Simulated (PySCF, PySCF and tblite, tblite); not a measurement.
# (CH3CH2)2CF2 (C₅H₁₀F₂): conformers and averaged spectra, part 4 of 4

PySCF and tblite. Atoms count from 0. Earlier steps stand in the parts before.

## (18) Couplings, conformer 3: B3LYP/pcJ-1+pcSseg-1

The job: settings as JSON, then the geometry in Å.

```
{"job": {"xc": "B3LYP", "basis": {"default": "pcSseg-1", "H": "pcJ-1", "F": "pcJ-1"}, "nuclei": ["H", "F", "P", "Si", "B"], "kind": "j"}, "charge": 0, "multiplicity": 1}
C     -2.434853     0.667011    -0.281762
C     -1.294809    -0.333491    -0.360719
C      0.019904     0.224998     0.144077
F     -0.141154     0.641741     1.436428
F      0.325377     1.350681    -0.569201
C      1.193160    -0.731283     0.078270
C      2.486115    -0.120292     0.589906
H     -3.369903     0.226394    -0.656458
H     -2.211418     1.560568    -0.882128
H     -2.598800     0.990689     0.755999
H     -1.520901    -1.234738     0.231207
H     -1.136400    -0.665858    -1.399027
H      0.924396    -1.626600     0.661219
H      1.299640    -1.053711    -0.969818
H      3.312399    -0.843070     0.528871
H      2.380776     0.193863     1.638178
H      2.759476     0.765126    -0.001701
```

The log of the run:

```text
coarse grid: 13808 points
cycle   1  E = -396.0787772305  dE =  5.537e-01  |g| = 7.974e-01  |ddm| = 2.991e+00
cycle   2  E = -395.9751358409  dE =  1.036e-01  |g| = 1.164e+00  |ddm| = 1.127e+00
cycle   3  E = -396.1939724300  dE = -2.188e-01  |g| = 9.353e-02  |ddm| = 6.634e-01
cycle   4  E = -396.1954738758  dE = -1.501e-03  |g| = 4.207e-02  |ddm| = 8.842e-02
cycle   5  E = -396.1958499373  dE = -3.761e-04  |g| = 4.906e-03  |ddm| = 3.183e-02
cycle   6  E = -396.1958545999  dE = -4.663e-06  |g| = 1.292e-03  |ddm| = 4.766e-03
final grid: 132968 points
cycle   7  E = -396.2570212027  dE = -1.088e-04  |g| = 8.837e-03  |ddm| = 2.495e-02
cycle   8  E = -396.2570079969  dE =  1.321e-05  |g| = 1.255e-02  |ddm| = 1.328e-02
cycle   9  E = -396.2570357913  dE = -2.779e-05  |g| = 8.912e-04  |ddm| = 7.667e-03
cycle  10  E = -396.2570359076  dE = -1.163e-07  |g| = 3.666e-04  |ddm| = 7.344e-04
cycle  11  E = -396.2570359350  dE = -2.740e-08  |g| = 2.650e-05  |ddm| = 2.227e-04
cycle  12  E = -396.2570359351  dE = -1.162e-10  |g| = 9.057e-06  |ddm| = 2.228e-05
converged SCF energy = -396.2570359351

Indirect spin-spin couplings (Hz)
  i      j    bonds     total        FC       PSO       DSO        SD
  3 F    4 F    2    206.648    49.348    83.616    -0.154    73.838
  3 F    7 H    4      1.156     1.646     0.829    -1.173    -0.147
  3 F    8 H    4     -0.580    -0.549     0.610    -0.353    -0.288
  3 F    9 H    4      0.782     1.246    -1.676     1.337    -0.125
  3 F   10 H    3      1.632     0.513     1.391     0.114    -0.386
  3 F   11 H    3     31.184    32.703     0.582    -1.988    -0.113
  3 F   12 H    3      1.592     0.473     1.393     0.111    -0.384
  3 F   13 H    3     31.093    32.608     0.585    -1.989    -0.113
  3 F   14 H    4      1.213     1.705     0.826    -1.172    -0.146
  3 F   15 H    4      0.834     1.303    -1.688     1.345    -0.125
  3 F   16 H    4     -0.587    -0.553     0.606    -0.352    -0.288
  4 F    7 H    4      1.302     1.794     0.827    -1.174    -0.146
  4 F    8 H    4      0.884     1.357    -1.704     1.352    -0.122
  4 F    9 H    4     -0.608    -0.568     0.583    -0.335    -0.288
  4 F   10 H    3     30.993    32.511     0.585    -1.990    -0.113
  4 F   11 H    3      1.445     0.318     1.406     0.102    -0.381
  4 F   12 H    3     31.085    32.602     0.586    -1.990    -0.113
  4 F   13 H    3      1.507     0.383     1.403     0.104    -0.383
  4 F   14 H    4      1.276     1.766     0.831    -1.175    -0.146
  4 F   15 H    4     -0.603    -0.566     0.586    -0.335    -0.288
  4 F   16 H    4      0.856     1.326    -1.696     1.348    -0.122
  7 H    8 H    2    -14.357   -14.223     2.277    -2.411         -
  7 H    9 H    2    -14.332   -14.198     2.280    -2.414         -
  7 H   10 H    3      4.071     4.169     0.260    -0.358         -
  7 H   11 H    3      4.069     4.167     0.258    -0.356         -
  8 H    9 H    2    -14.226   -14.142     2.047    -2.131         -
  8 H   10 H    3     16.522    16.910     2.251    -2.638         -
  8 H   11 H    3      4.159     4.250     0.178    -0.269         -
  8 H   12 H    5     -0.155     0.037     1.063    -1.256         -
  9 H   10 H    3      4.139     4.231     0.184    -0.276         -
  9 H   11 H    3     16.526    16.914     2.251    -2.639         -
  9 H   13 H    5     -0.155     0.038     1.062    -1.255         -
 10 H   11 H    2    -15.662   -15.706     1.688    -1.644         -
 10 H   12 H    4      0.901     0.636    -1.570     1.835         -
 10 H   16 H    5     -0.154     0.039     1.063    -1.256         -
 11 H   13 H    4      0.902     0.632    -1.592     1.862         -
 11 H   15 H    5     -0.156     0.036     1.062    -1.255         -
 12 H   13 H    2    -15.663   -15.706     1.688    -1.644         -
 12 H   14 H    3      4.100     4.198     0.256    -0.353         -
 12 H   15 H    3      4.113     4.206     0.185    -0.277         -
 12 H   16 H    3     16.506    16.894     2.251    -2.639         -
 13 H   14 H    3      4.036     4.135     0.261    -0.360         -
 13 H   15 H    3     16.524    16.911     2.251    -2.639         -
 13 H   16 H    3      4.186     4.276     0.176    -0.266         -
 14 H   15 H    2    -14.343   -14.208     2.278    -2.413         -
 14 H   16 H    2    -14.336   -14.202     2.278    -2.412         -
 15 H   16 H    2    -14.209   -14.125     2.048    -2.132         -
```

It took 45 s on 1 thread of Intel Xeon Platinum 8488C, shared host; peak memory 1.1 GiB.

Key values: HOMO -8.86 eV, LUMO 1.00 eV; dipole 2.10 D.

## (19) Couplings, conformer 4: B3LYP/pcJ-1+pcSseg-1

The job: settings as JSON, then the geometry in Å.

```
{"job": {"xc": "B3LYP", "basis": {"default": "pcSseg-1", "H": "pcJ-1", "F": "pcJ-1"}, "nuclei": ["H", "F", "P", "Si", "B"], "kind": "j"}, "charge": 0, "multiplicity": 1}
C      1.434617     1.210238    -0.213480
C      1.272070    -0.198082    -0.758181
C      0.237917    -1.068195    -0.068478
F      0.597054    -1.222701     1.241376
F      0.333532    -2.309734    -0.632587
C     -1.224797    -0.653753    -0.135919
C     -1.665523     0.398145     0.868744
H      0.572003     1.851530    -0.445534
H      2.322151     1.687529    -0.653215
H      1.567541     1.196145     0.878276
H      1.023567    -0.182609    -1.830884
H      2.219322    -0.752635    -0.664151
H     -1.440785    -0.339534    -1.169594
H     -1.794058    -1.581863     0.031083
H     -1.427965     0.075806     1.892501
H     -2.753077     0.549213     0.804449
H     -1.186220     1.373024     0.704745
```

The log of the run:

```text
coarse grid: 13808 points
cycle   1  E = -396.0753279968  dE =  5.498e-01  |g| = 7.963e-01  |ddm| = 2.978e+00
cycle   2  E = -395.9732203026  dE =  1.021e-01  |g| = 1.159e+00  |ddm| = 1.156e+00
cycle   3  E = -396.1895368330  dE = -2.163e-01  |g| = 8.855e-02  |ddm| = 6.836e-01
cycle   4  E = -396.1907999572  dE = -1.263e-03  |g| = 4.493e-02  |ddm| = 8.808e-02
cycle   5  E = -396.1912254911  dE = -4.255e-04  |g| = 5.305e-03  |ddm| = 3.576e-02
cycle   6  E = -396.1912309604  dE = -5.469e-06  |g| = 1.678e-03  |ddm| = 6.099e-03
final grid: 132968 points
cycle   7  E = -396.2525634301  dE = -1.149e-04  |g| = 8.572e-03  |ddm| = 2.641e-02
cycle   8  E = -396.2525500995  dE =  1.333e-05  |g| = 1.214e-02  |ddm| = 1.402e-02
cycle   9  E = -396.2525776452  dE = -2.755e-05  |g| = 8.849e-04  |ddm| = 8.397e-03
cycle  10  E = -396.2525777499  dE = -1.047e-07  |g| = 3.954e-04  |ddm| = 7.666e-04
cycle  11  E = -396.2525777800  dE = -3.006e-08  |g| = 4.482e-05  |ddm| = 2.408e-04
cycle  12  E = -396.2525777804  dE = -4.293e-10  |g| = 7.627e-06  |ddm| = 5.384e-05
converged SCF energy = -396.2525777804

Indirect spin-spin couplings (Hz)
  i      j    bonds     total        FC       PSO       DSO        SD
  3 F    4 F    2    225.996    48.010   102.224    -0.262    76.025
  3 F    7 H    4      0.344    -0.165     1.300    -0.595    -0.196
  3 F    9 H    4      0.780     0.593    -0.975     1.327    -0.165
  3 F   10 H    3     32.141    33.714     0.527    -1.980    -0.120
  3 F   11 H    3     10.073    10.115     0.203     0.300    -0.544
  3 F   12 H    3     28.279    29.575     0.718    -1.937    -0.077
  3 F   13 H    3      1.471     1.092     0.829    -0.211    -0.240
  3 F   14 H    4      1.913     2.176    -1.637     1.512    -0.137
  3 F   15 H    4      2.113     2.393     0.967    -1.134    -0.113
  4 F    7 H    4     -1.248    -1.096     0.942    -1.184     0.090
  4 F    8 H    4      2.444     2.315     1.217    -1.209     0.121
  4 F    9 H    4     -2.163    -1.409     0.581    -1.227    -0.108
  4 F   10 H    3      2.589     2.294     0.628     0.263    -0.597
  4 F   11 H    3     12.097    13.031    -0.682     0.511    -0.763
  4 F   12 H    3     -2.049    -2.415     0.959    -0.207    -0.386
  4 F   13 H    3     23.783    25.253    -1.367     0.867    -0.970
  4 F   14 H    4     -1.710    -1.101     0.623    -1.036    -0.195
  4 F   15 H    4      1.656     1.498     1.242    -1.195     0.111
  4 F   16 H    4     -0.485    -0.166     0.918    -1.315     0.078
  7 H    8 H    2    -15.058   -14.958     2.233    -2.334         -
  7 H    9 H    2    -13.300   -13.218     2.075    -2.157         -
  7 H   10 H    3      6.056     6.117     0.033    -0.093         -
  7 H   11 H    3     17.512    17.882     2.183    -2.552         -
  7 H   13 H    5     -0.230    -0.055     0.936    -1.111         -
  7 H   14 H    6     -0.154    -0.099     0.076    -0.131         -
  7 H   15 H    6      0.210     0.251     0.231    -0.272         -
  8 H    9 H    2    -15.101   -14.971     2.211    -2.341         -
  8 H   10 H    3      2.587     2.718     0.420    -0.551         -
  8 H   11 H    3      6.850     6.902    -0.026    -0.026         -
  8 H   13 H    5     -0.259    -0.040     1.295    -1.515         -
  8 H   14 H    6     -0.225    -0.068     0.838    -0.995         -
  8 H   15 H    6      0.392     0.554     0.954    -1.117         -
  8 H   16 H    6      0.229     0.283     0.464    -0.518         -
  9 H   10 H    3     16.847    17.221     2.214    -2.588         -
  9 H   11 H    3      2.587     2.701     0.301    -0.415         -
  9 H   16 H    6      0.335     0.127    -1.270     1.479         -
 10 H   11 H    2    -15.754   -15.803     1.571    -1.522         -
 10 H   12 H    4      0.599     0.350    -1.536     1.785         -
 10 H   13 H    4     -0.292    -0.108     0.945    -1.130         -
 10 H   14 H    5     -0.210     0.008     1.057    -1.275         -
 11 H   12 H    4      0.471     0.685     1.209    -1.423         -
 11 H   13 H    4      2.682     2.951     1.578    -1.846         -
 11 H   14 H    5     -0.191    -0.002     0.972    -1.161         -
 12 H   13 H    2    -15.960   -16.007     1.558    -1.511         -
 12 H   14 H    3     16.755    17.128     2.223    -2.596         -
 12 H   15 H    3      3.427     3.534     0.292    -0.399         -
 12 H   16 H    3      4.790     4.882     0.165    -0.257         -
 13 H   14 H    3      4.037     4.120     0.143    -0.226         -
 13 H   15 H    3      5.566     5.638     0.054    -0.127         -
 13 H   16 H    3     18.244    18.612     2.192    -2.560         -
 14 H   15 H    2    -14.824   -14.699     2.236    -2.361         -
 14 H   16 H    2    -14.026   -13.953     2.025    -2.098         -
 15 H   16 H    2    -14.825   -14.728     2.232    -2.329         -
```

Run time: 46 s. Hardware: 1 thread of Intel Xeon Platinum 8488C, shared host; peak memory 1.1 GiB.

This run: HOMO -8.74 eV, LUMO 0.87 eV; dipole 2.22 D.

## (20) Averages: properties at PBE0/pcSseg-1 in chloroform

The job: settings as JSON, then the geometry in Å.

```
{"job": {"study": "conf", "smiles": "CCC(F)(F)CC", "search": {"seed": 9795, "n_embed": 90, "ff_keep": 18, "window": 3.0, "nmax": 8, "temps": [220, 260, 298.15, 340, 380], "t_ref": 298.15, "order": 0.0005, "geom": true}, "level": {"nmr": {"xc": "PBE0", "basis": "pcSseg-1", "solvent": "chloroform"}, "sp": {"xc": "PBE0", "basis": "def2-TZVP", "solvent": "chloroform"}, "j": {"xc": "B3LYP", "basis": {"default": "pcSseg-1", "H": "pcJ-1", "F": "pcJ-1"}, "nuclei": ["H", "F", "P", "Si", "B"], "top": 4}}, "kind": "conf"}, "charge": 0, "multiplicity": 1}
C     -2.170223     0.451297     0.233107
C     -1.306079    -0.794976     0.320171
C      0.064286    -0.654629    -0.312248
F     -0.094665    -0.382756    -1.643211
F      0.678756    -1.873542    -0.253586
C      0.983550     0.385591     0.294980
C      2.344823     0.438106    -0.378010
H     -3.185041     0.245746     0.602463
H     -2.253129     0.794976    -0.808391
H     -1.764730     1.279936     0.833536
H     -1.160640    -1.108626     1.365431
H     -1.788923    -1.637373    -0.199860
H      0.479930     1.362281     0.225477
H      1.082987     0.153360     1.367314
H      2.857318    -0.531502    -0.300720
H      2.982299     1.202458     0.088874
H      2.242483     0.681686    -1.445238
```

The log of the run:

```text
conformer  sym    E(xTB)   E(DFT)   G(298.15 K)  weight  dipole/D
    1     C1      0.344    0.360    0.000   0.5056    2.658
    2     C2      0.000    0.000    0.266   0.3229    2.737
    3     C2v     0.464    0.306    0.677   0.1612    2.578
    4     C1      2.040    2.426    2.309   0.0103    2.669

mean shielding (ppm) by class
class atoms           220 K      260 K   298.15 K      340 K      380 K
  0 C  0,6           176.46    176.471    176.473    176.469    176.461
  1 C  1,5          153.279    153.234    153.198    153.161    153.128
  2 C  2             56.964      56.99     57.008     57.023     57.035
  3 F  3,4          306.867     306.99    307.041    307.045    307.015
  4 H  7,8,9           30.2     30.198     30.197     30.196     30.195
  5 H  10,11,12      29.545     29.545     29.545     29.545     29.544
```

Hardware: 1 thread of Intel Xeon Platinum 8488C, shared host.

The search (ETKDG and KDG, MMFF94s, GFN2-xTB) embedded 90 structures, kept 4 distinct ones after the force field and 4 after xTB; 4 were carried on (window 3.0 kcal/mol at the search's own energies). Energies: PBE0/def2-TZVP in chloroform with D3(BJ).

Conformer by conformer (298 K):

```tsv
no.	group	mirror pair	ΔE xTB	ΔE DFT	ΔG	weight (%)	μ (D)	C0–C1–C2–F3 (°)	F3–C2–C5–C6 (°)	A, B, C (GHz)
1	C1	yes	0.34	0.36	0.00	50.6	2.66	-61	-58	3.72, 1.91, 1.70
2	C2	yes	0.00	0.00	0.27	32.3	2.74	-64	-178	2.83, 2.35, 1.78
3	C2v	no	0.46	0.31	0.68	16.1	2.58	58	-58	4.87, 1.68, 1.67
4	C1	yes	2.04	2.43	2.31	1.0	2.67	-61	43	2.61, 2.58, 1.77
```

Energies in kcal/mol. ΔG holds xTB vibrations and rotation, symmetry numbers and mirror pairs.

Weights (%) by temperature:

```tsv
no.	220 K	260 K	298 K	340 K	380 K
1	48.2	49.7	50.6	51.1	51.4
2	35.1	33.5	32.3	31.3	30.5
3	16.4	16.3	16.1	15.9	15.7
4	0.3	0.6	1.0	1.6	2.3
```

Other ways of weighting, at the same temperature:

```tsv
scheme	1	2	3	4	mean μ (D)
DFT free energy	51	32	16	1	2.67
DFT energy, symmetry counted	45	41	12	1	2.68
DFT energy alone	25	46	28	1	2.67
xTB energy, symmetry counted	46	41	9	3	2.68
xTB free energy	53	33	13	2	2.67
lowest conformer only	100	0	0	0	2.66
equal weights	25	25	25	25	2.66
conformers found from three starts alone	51	33	16	0	2.67
```

Shifts against references run at the same level (¹³C TMS 185.2, ¹H TMS 31.25, ¹⁹F CFCl3 179.6 ppm of shielding), by class of atoms, at 298 K:

```tsv
atoms	environment	no. 1	no. 2	no. 3	average	measured
C2	fully substituted sp3 carbon bonded to 2 F	127.9	129.5	126.2	128.2	–
C1, C5	sp3 CH2	32.3	30.1	34.4	32.0	–
C0, C6	methyl carbon	8.5	9.6	7.3	8.7	–
H10, H11, H12, H13	hydrogen on an sp3 CH2	1.69	1.75	1.64	1.70	–
H7, H8, H9 and 3 more	hydrogen on a methyl carbon	1.07	0.97	1.14	1.05	–
F3, F4	fluorine of a CF2 group	-129.4	-118.5	-139.8	-127.4	-102.4
```

Measured: G. Saielli, R. Bini, A. Bagno, Computational 19F NMR. 2. Organic compounds, RSC Adv. 2014, ESI (exp. from Berger-Braun-Kalinowski 1994 and Everett 1995).

Couplings (Hz, B3LYP/pcJ-1+pcSseg-1; one pair named for each class), from conformers that hold 100 % of the weight:

```tsv
pair	bonds	no. 1	no. 2	no. 3	average
F3–F4	2	214.2	221.8	206.7	215.5
H10–H11	2	-15.6	-15.8	-15.7	-15.7
H7–H8	2	-14.4	-14.5	-14.3	-14.4
F3–H11	3	18.7	7.2	31.1	16.8
F3–H10	3	11.8	21.1	1.5	13.3
H7–H10	3	8.4	8.6	8.2	8.4
```

Effective distances for nuclear Overhauser effects, ⟨r⁻⁶⟩^(−1/6) over all pairs of two classes (Å): H7···H10 2.84.

## (21) What came out

This closing draws on all 4 parts.

| quantity | value |
| --- | --- |
| conformers | 4; the first in weight is no. 1 (C1), 51 % at 298 K |
| root-mean-square dipole | 2.67 D |
| averaged ¹³C shifts (PBE0/pcSseg-1 in chloroform) | 128.2, 32.0, 8.7 ppm |
| averaged ¹H shifts (PBE0/pcSseg-1 in chloroform) | 1.70, 1.05 ppm |
| averaged ¹⁹F shifts (PBE0/pcSseg-1 in chloroform) | -127.4 ppm |

In words: At 298 K conformer 1 holds 51 % of the ensemble (48 % at 220 K, 51 % at 380 K). It is not the lowest in DFT energy (no. 2 is): thermal terms and symmetry numbers together favour it. Among conformers over 5 %, C1, C5 differ by 4.3 ppm, while the average moves by 0.2 ppm from 220 to 380 K. Against 1 measured ¹⁹F shift the average misses by 25.0 ppm, the leading conformer alone by 27.0 ppm. Vibration is missing from the shifts, so part of that gap is not the functional's. Among vicinal couplings, F3–H11 differs most between the conformers listed (18.7 for no. 1, 7.2 for no. 2, 31.1 for no. 3; average 16.8 Hz).
